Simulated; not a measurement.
# KSi16: the cost of one run

Computed with an electronic-structure code (DFT PBE, scalar-relativistic, plane waves, PAW, unless a step's input says otherwise).

## (1) The structure to begin with

Symmetry: P2, No. 3, monoclinic system. Conventional cell: a = 5.431 Å, b = 28.680 Å, c = 7.681 Å, α = 90.00°, β = 90.00°, γ = 90.00°. Si (site symmetry 1) is surrounded by 3 Si at 2.35 Å. Around Si (site symmetry 1) lie 4 Si at 2.35 Å. Si (site symmetry 1) has 3 Si at 2.35 Å and 1 K at 3.15 Å as nearest neighbours. Only part of the 9 independent sites is listed.

Coordinates:

```
CELL_PARAMETERS angstrom
7.68051 0.00000 0.00000
0.00000 5.43094 0.00000
0.00000 0.00000 28.68038
ATOMIC_POSITIONS crystal
Si 0.25000 0.00000 0.34867
Si 0.75000 0.00000 0.34867
Si 0.00000 0.25000 0.34867
Si 0.50000 0.25000 0.34867
Si 0.00000 0.50000 0.41562
Si 0.50000 0.50000 0.41562
Si 0.25000 0.75000 0.41562
Si 0.75000 0.75000 0.41562
Si 0.25000 0.00000 0.48257
Si 0.75000 0.00000 0.48257
Si 0.00000 0.25000 0.48257
Si 0.50000 0.25000 0.48257
Si 0.00000 0.50000 0.54952
Si 0.50000 0.50000 0.54952
Si 0.25000 0.75000 0.54952
Si 0.75000 0.75000 0.54952
K 0.37500 0.62500 0.65133
```

Slab cut from the bulk at the bulk's listed lattice constants, lower half held.

## (2) Relaxing the atoms

File input.yaml:

```yaml
crystal:
  lattice:
    - [7.680509, 0.0, 0.0]
    - [0.0, 5.43094, 0.0]
    - [0.0, 0.0, 28.6803818893]
  atoms:
    - { symbol: Si, position: [0.25, 0.0, 0.3486703921] }
    - { symbol: Si, position: [0.75, 0.0, 0.3486703921] }
    - { symbol: Si, position: [0.0, 0.25, 0.3486703921] }
    - { symbol: Si, position: [0.5, 0.25, 0.3486703921] }
    - { symbol: Si, position: [0.0, 0.5, 0.4156195459] }
    - { symbol: Si, position: [0.5, 0.5, 0.4156195459] }
    - { symbol: Si, position: [0.25, 0.75, 0.4156195459] }
    - { symbol: Si, position: [0.75, 0.75, 0.4156195459] }
    - { symbol: Si, position: [0.25, 0.0, 0.4825686996] }
    - { symbol: Si, position: [0.75, 0.0, 0.4825686996] }
    - { symbol: Si, position: [0.0, 0.25, 0.4825686996] }
    - { symbol: Si, position: [0.5, 0.25, 0.4825686996] }
    - { symbol: Si, position: [0.0, 0.5, 0.5495178534] }
    - { symbol: Si, position: [0.5, 0.5, 0.5495178534] }
    - { symbol: Si, position: [0.25, 0.75, 0.5495178534] }
    - { symbol: Si, position: [0.75, 0.75, 0.5495178534] }
    - { symbol: K, position: [0.375, 0.625, 0.6513296079], spin: 1.0 }
basis:
  ecutwfc: 420.0
  fft_grid_basis: typed
kpoints:
  mp_grid: { grid: [4, 5, 1] }
hamiltonian:
  xc: pbe
  pseudopotentials: { kind: paw }
scf:
  occupations: { method: gaussian, width: 0.1 }
output:
  forces: true
  eigenvalues: true
  populations: true
efield:
  axis: 3
  dipole_correction: true
  ramp_width: 0.04
magnetization:
  spin_polarized: true
relax:
  adjacent_minimum: "off"
  f_tol: 0.04
  max_steps: 40
  constraints: [{ sites: [0, 1, 2, 3, 4, 5, 6, 7] }]
```

Started as:

```sh
dft run input.yaml --threads 2 --pin off --max-ram 4423MiB --backend cpu --events-out ev --progress --plain --runs-dir out
```

What time and memory should one allow on 2 threads of AMD EPYC 9R45 (Zen 5), shared host?

About 11 min, with a peak of 2.1 GiB.
